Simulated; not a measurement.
# BaGe2: how the settings move a single-point run

How sensitive is a single-point run of BaGe2 to its settings? A reference run comes first, then two runs with altered input.

Method: reference: DFT, PBE, PAW with the program's default frozen-core files, scalar-relativistic.

### 1 Starting point

Symmetry: I4_1/amd, No. 141, tetragonal system. The conventional cell has a = 4.755 Å, b = 4.755 Å, c = 14.731 Å, α = 90.00°, β = 90.00°, γ = 90.00°. Ba (site symmetry -4m2) has 12 Ge at 3.40 to 3.59 Å as nearest neighbours. Around Ge (site symmetry 2mm) lie 3 Ge at 2.50 to 2.65 Å.

As a file:

```cif
data_structure
_symmetry_space_group_name_H-M 'I4_1/amd:1'
_symmetry_Int_Tables_number 141
_cell_length_a 4.7550
_cell_length_b 4.7550
_cell_length_c 14.7310
_cell_angle_alpha 90.000
_cell_angle_beta 90.000
_cell_angle_gamma 90.000
_cell_volume 333.07
loop_
_atom_site_label
_atom_site_type_symbol
_atom_site_symmetry_multiplicity
_atom_site_Wyckoff_symbol
_atom_site_fract_x
_atom_site_fract_y
_atom_site_fract_z
_atom_site_occupancy
Ba1 Ba 4 a 0.00000 0.00000 0.00000 1
Ge1 Ge 8 e 0.00000 0.00000 0.41500 1
```

### 2 Reference

The input, input.yaml:

```yaml
crystal:
  lattice:
    - [-2.3775, 2.3775, 7.3655]
    - [2.3775, -2.3775, 7.3655]
    - [2.3775, 2.3775, -7.3655]
  atoms:
    - { symbol: Ba, position: [0.0, 0.0, 0.0] }
    - { symbol: Ba, position: [0.75, 0.25, 0.5] }
    - { symbol: Ge, position: [0.415, 0.415, 0.0] }
    - { symbol: Ge, position: [0.165, 0.665, 0.5] }
    - { symbol: Ge, position: [0.335, 0.835, 0.5] }
    - { symbol: Ge, position: [0.585, 0.585, 0.0] }
kpoints:
  mp_grid: { grid: [10, 10, 10] }
  band_path:
    path:
      - [0.0, 0.0, 0.0]
      - [0.0, 0.0, 0.5]
      - [0.25, 0.25, 0.25]
      - [0.0, 0.5, 0.0]
      - [0.0, 0.0, 0.0]
      - [0.5, 0.5, -0.5]
      - [0.2760481325, 0.7239518675, -0.2760481325]
      - [-0.2760481325, 0.2760481325, 0.2760481325]
      - [0.0, 0.0, 0.0]
    npoints: 14
scf:
  occupations: { method: fermi_dirac, width: 0.03 }
hamiltonian:
  xc: pbe
  pseudopotentials: { kind: paw }
output:
  forces: true
  stress: true
  eigenvalues: true
  efg: { contact_densities: true }
  populations: true
  bader: true
  dos: { projected: true, de: 0.2, e_range: [-14, 8] }
  write_density: true
  write_potential: true
  elf: true
  volumetric_format: npy
```

Launch:

```
> dft run input.yaml --threads 2 --pin off --max-ram 6144MiB --backend cpu --events-out ev --progress --plain --runs-dir out
```

From the output:

```text
[...]
Basis set: ecut = 420 eV, 3273 PW (Γ), FFT grids on a1−a2, a2, a1+a3, exchange–correlation on 90×120×64 points (8 copies of the dense FFT grid, shifted against one another)
[...]
k-points: 102 of 1000
[...]
SCF iter   1: F=—  HF=-29082.124211 eV  |F-HF|=—  |Δ(HF+E_count)|=         —  Δρ=2.06e-3  dr2=1.11e-2  ethr=1.77e-3  ⟨swp⟩=8.4  Hψ=20301  notcnv=0  defer=12
preconditioner: auto → Kerker (q_TF=auto, 2.394 Å⁻¹)  [metal: Δε(μ)=0.017 eV  Ē_g=19.330 eV  σ=0.030 eV  W_gap=0.14  n_scr=32 (ndim 8)  ℏωp=24.4 eV  f_vac=0.000  D(μ)=2.85/eV (n_scr^D=12)]
SCF iter   2: F=—  HF=-29082.120960 eV  |F-HF|=—  |Δ(HF+E_count)|=   3.25e-3  Δρ=1.26e-3  dr2=5.90e-3  ethr=1.47e-5  ⟨swp⟩=2.3  Hψ=8219  notcnv=0  defer=150
[...]
SCF iter   7: F=—  HF=-29082.119601 eV  |F-HF|=—  |Δ(HF+E_count)|=   5.06e-7  Δρ=8.48e-6  dr2=1.64e-7  ethr=2.40e-9  ⟨swp⟩=2.1  Hψ=5490  notcnv=0  defer=151
SCF iter   8: F=-29082.119601 eV  HF=-29082.119601 eV  |F-HF|=3.25e-8  |Δ(HF+E_count)|=   8.83e-9  Δρ=3.48e-6  dr2=2.47e-8  ethr=1.32e-10  ⟨swp⟩=13.0  Hψ=33282  notcnv=0
[...]
SCF converged after 8 iterations
Free energy (F): -29082.119601 eV
[...]
E sigma→0 (E₀):  -29082.115406 eV
[...]
Fermi energy:    9.090907 eV
[...]
  P = ⅓ Tr σ = 1.3353 GPa (13.353 kbar)
[...]
```

Run time: 73 s. Hardware: 2 threads, shared host.

### 3 Variant: occupations.method gaussian, occupations.width 0.1, n_extra_bands 1, xc rpbe

input.yaml: that of step 2 with these lines changed.

```diff
@@ -27,5 +27,6 @@
 scf:
-  occupations: { method: fermi_dirac, width: 0.03 }
+  occupations: { method: gaussian, width: 0.1 }
+  n_extra_bands: 1
 hamiltonian:
-  xc: pbe
+  xc: rpbe
   pseudopotentials: { kind: paw }
@@ -37,4 +38,2 @@
   populations: true
-  bader: true
-  dos: { projected: true, de: 0.2, e_range: [-14, 8] }
   write_density: true
```

Launch:

```
> dft run input.yaml --threads 2 --pin off --max-ram 6144MiB --backend cpu --events-out ev --progress --plain --runs-dir out
```

Log, cut to the lines that bear on the results:

```text
[...]
scf.n_extra_bands = 1 over 38 filled bands (N_el = 76.0): the run solves 39 bands
Ba: output.efg is read without spin–orbit coupling, which moves field gradients at and beside such atoms by some per cent and up to a factor of two; PAW files take it under magnetization.noncollinear and magnetization.spin_orbit
[...]
Pseudopotentials: kind: paw
Pseudopotential: Ba, paw, valence charge 10, recommended cutoff 420 eV (normal)
Pseudopotential: Ge, paw, valence charge 14, recommended cutoff 420 eV (normal)
Functional definition: RPBE
[...]
Crystal: 6 atoms, lattice volume = 166.534 Å³
Basis set: ecut = 420 eV, 3273 PW (Γ), FFT grids on a1−a2, a2, a1+a3, exchange–correlation on 90×120×64 points (8 copies of the dense FFT grid, shifted against one another)
Bands: 39, of which v1, the nominal top of the filled ones, is band 38 counted from 1 (37 counted from 0)
Symmetry: 16 space group operations
Space group: I41/amd (ITA 141), of the structure as read, at distance tolerance 5.5e-5 Å
k-points: 102 of 1000
[...]
SCF iter   1: F=—  HF=-29124.084209 eV  |F-HF|=—  |Δ(HF+E_count)|=         —  Δρ=3.30e-3  dr2=1.61e-2  ethr=1.77e-3  ⟨swp⟩=6.3  Hψ=16364  notcnv=0
[...]
SCF iter   8: F=-29124.079695 eV  HF=-29124.079695 eV  |F-HF|=8.42e-9  |Δ(HF+E_count)|=   6.51e-8  Δρ=2.06e-6  dr2=1.25e-8  ethr=1.32e-10  ⟨swp⟩=8.4  Hψ=29121  notcnv=0
[...]
NSCF: frozen V_eff on 113 k-points
SCF converged after 8 iterations
[...]
  atom   1  Ba     0.00000000     0.00000000     0.00000000
  atom   2  Ba     0.00000000    -0.00000000     0.00000000
  atom   3  Ge    -0.00000000     0.00000000     0.22672606
  atom   4  Ge     0.00000000     0.00000000     0.22672606
  atom   5  Ge    -0.00000000     0.00000000    -0.22672606
  atom   6  Ge     0.00000000     0.00000000    -0.22672606
[...]
--- Stress (GPa, compression-positive) ---
        3.044264       0.000000       0.000000
        0.000000       3.044264       0.000000
        0.000000       0.000000       2.588887
  P = ⅓ Tr σ = 2.8925 GPa (28.925 kbar)
--- PAW observables at the nuclei: V_zz in 10²¹ V/m², potentials from the cell's mean, atoms counted from 1 ---
  atom   1  Ba V_zz =    -1.475150   η = 0.0000   by run symmetry: allowed
            electrostatic potential = -9623.668142 V   contact ρ = 2066545.111847 e/Å³
  atom   2  Ba V_zz =    -1.475150   η = 0.0000   by run symmetry: allowed
            electrostatic potential = -9623.668142 V   contact ρ = 2066545.111847 e/Å³
[...]
            electrostatic potential = -4323.361917 V   contact ρ = 210383.187567 e/Å³
[...]
            electrostatic potential = -4323.361917 V   contact ρ = 210383.187567 e/Å³
[...]
            electrostatic potential = -4323.361917 V   contact ρ = 210383.187567 e/Å³
[...]
            electrostatic potential = -4323.361917 V   contact ρ = 210383.187567 e/Å³
--- Band table (eV; the first three rows and the last of 102) ---
[...]
--- Löwdin populations: 6 sites ---
  site symbol       q [e]
     0     Ba      8.2720
     1     Ba      8.2720
     2     Ge     14.6652
     3     Ge     14.6652
     4     Ge     14.6652
     5     Ge     14.6652
  spilling = 0.010464 (of n_electrons = 76.000000)
```

Wall time 40 s (2 threads, shared host).

After a change of functional the difference of the totals has no physical meaning; the pressure goes from 1.3 to 2.9 GPa. The smearing changed too.

### 4 Variant: occupations.width 0.025, chi_scale 0.0

input.yaml: that of step 2 with these lines changed.

```diff
@@ -27,3 +27,4 @@
 scf:
-  occupations: { method: fermi_dirac, width: 0.03 }
+  occupations: { method: fermi_dirac, width: 0.025 }
+  initial_density: { chi_scale: 0.0 }
 hamiltonian:
@@ -37,7 +38 @@
   populations: true
-  bader: true
-  dos: { projected: true, de: 0.2, e_range: [-14, 8] }
-  write_density: true
-  write_potential: true
-  elf: true
-  volumetric_format: npy
```

Launch:

```
> dft run input.yaml --threads 2 --pin off --max-ram 6144MiB --backend cpu --events-out ev --progress --plain --runs-dir out
```

Log, cut to the lines that bear on the results:

```text
[...]
Ba: output.efg is read without spin–orbit coupling, which moves field gradients at and beside such atoms by some per cent and up to a factor of two; PAW files take it under magnetization.noncollinear and magnetization.spin_orbit
[...]
[... 3 set-up lines as earlier in the session ...]
Functional definition: PBE
[...]
Crystal: 6 atoms, lattice volume = 166.534 Å³
Basis set: ecut = 420 eV, 3273 PW (Γ), FFT grids on a1+a3, a2+a3, a3, exchange–correlation on 64×64×120 points (8 copies of the dense FFT grid, shifted against one another)
Bands: 46, of which v1, the nominal top of the filled ones, is band 38 counted from 1 (37 counted from 0)
[... 1 set-up line as earlier in the session ...]
[...]
  atom   1  Ba V_zz =    -1.565822   η = 0.0000   by run symmetry: allowed
            electrostatic potential = -9623.705169 V   contact ρ = 2065464.245126 e/Å³
  atom   2  Ba V_zz =    -1.565822   η = 0.0000   by run symmetry: allowed
            electrostatic potential = -9623.705169 V   contact ρ = 2065464.245126 e/Å³
[...]
            electrostatic potential = -4323.254590 V   contact ρ = 210266.557736 e/Å³
[...]
            electrostatic potential = -4323.254590 V   contact ρ = 210266.557736 e/Å³
[...]
            electrostatic potential = -4323.254590 V   contact ρ = 210266.557736 e/Å³
[...]
            electrostatic potential = -4323.254590 V   contact ρ = 210266.557736 e/Å³
--- Band table (eV; the first three rows and the last of 102) ---
[...]
--- Löwdin populations: 6 sites ---
  site symbol       q [e]
     0     Ba      8.2736
     1     Ba      8.2736
     2     Ge     14.6625
     3     Ge     14.6625
     4     Ge     14.6625
     5     Ge     14.6625
  spilling = 0.010565 (of n_electrons = 76.000000)
```

Run time: 43 s. Hardware: 2 threads, shared host.

Changing the smearing and start hardly moves the energy: 0.0 meV/atom.

### 5 Comparison

| run | ending | energy change | pressure (GPa) | gap (eV) | force (eV/Å) | cycles | time |
| --- | --- | --- | --- | --- | --- | --- | --- |
| reference | converged | 0 | 1.3 | 0.00 | 0.24 | 8 | 73 s |
| 1: occupations.method gaussian, occupations.width 0.1, n_extra_bands 1, xc rpbe | converged | not comparable | 2.9 | 0.00 | 0.23 | 8 | 40 s |
| 2: occupations.width 0.025, chi_scale 0.0 | converged | 0.0 meV/atom (σ→0) | 1.3 | 0.00 | 0.24 | 8 | 43 s |

Times don't compare one to one where runs were asked for different outputs or read a saved state (see the inputs); cycles may leave out searches for a lower state.

Residual by cycle in the longest SCF loop of each run; runs are numbered as in the table. The quantity is the density residual dr2, in eV.

| cycle | reference | run 1 | run 2 |
| --- | --- | --- | --- |
| 1 | 0.0111 | 0.0161 | 0.392 |
| 2 | 0.0059 | 0.00826 | 0.181 |
| 3 | 7.0e-4 | 0.00107 | 0.0197 |
| 4 | 1.6e-4 | 1.1e-4 | 0.00503 |
| 5 | 3.1e-5 | 2.2e-5 | 7.1e-5 |
| 6 | 1.8e-6 | 1.5e-6 | 1.1e-5 |
| 7 | 1.6e-7 | 1.1e-7 | 6.9e-7 |
| 8 | 2.5e-8 | 1.2e-8 | 4.0e-8 |

**Reading.** «occupations.width 0.025, chi_scale 0.0» leaves the energy as it was. The pressure spans 1.3 to 2.9 GPa over the reference and the converged variants.
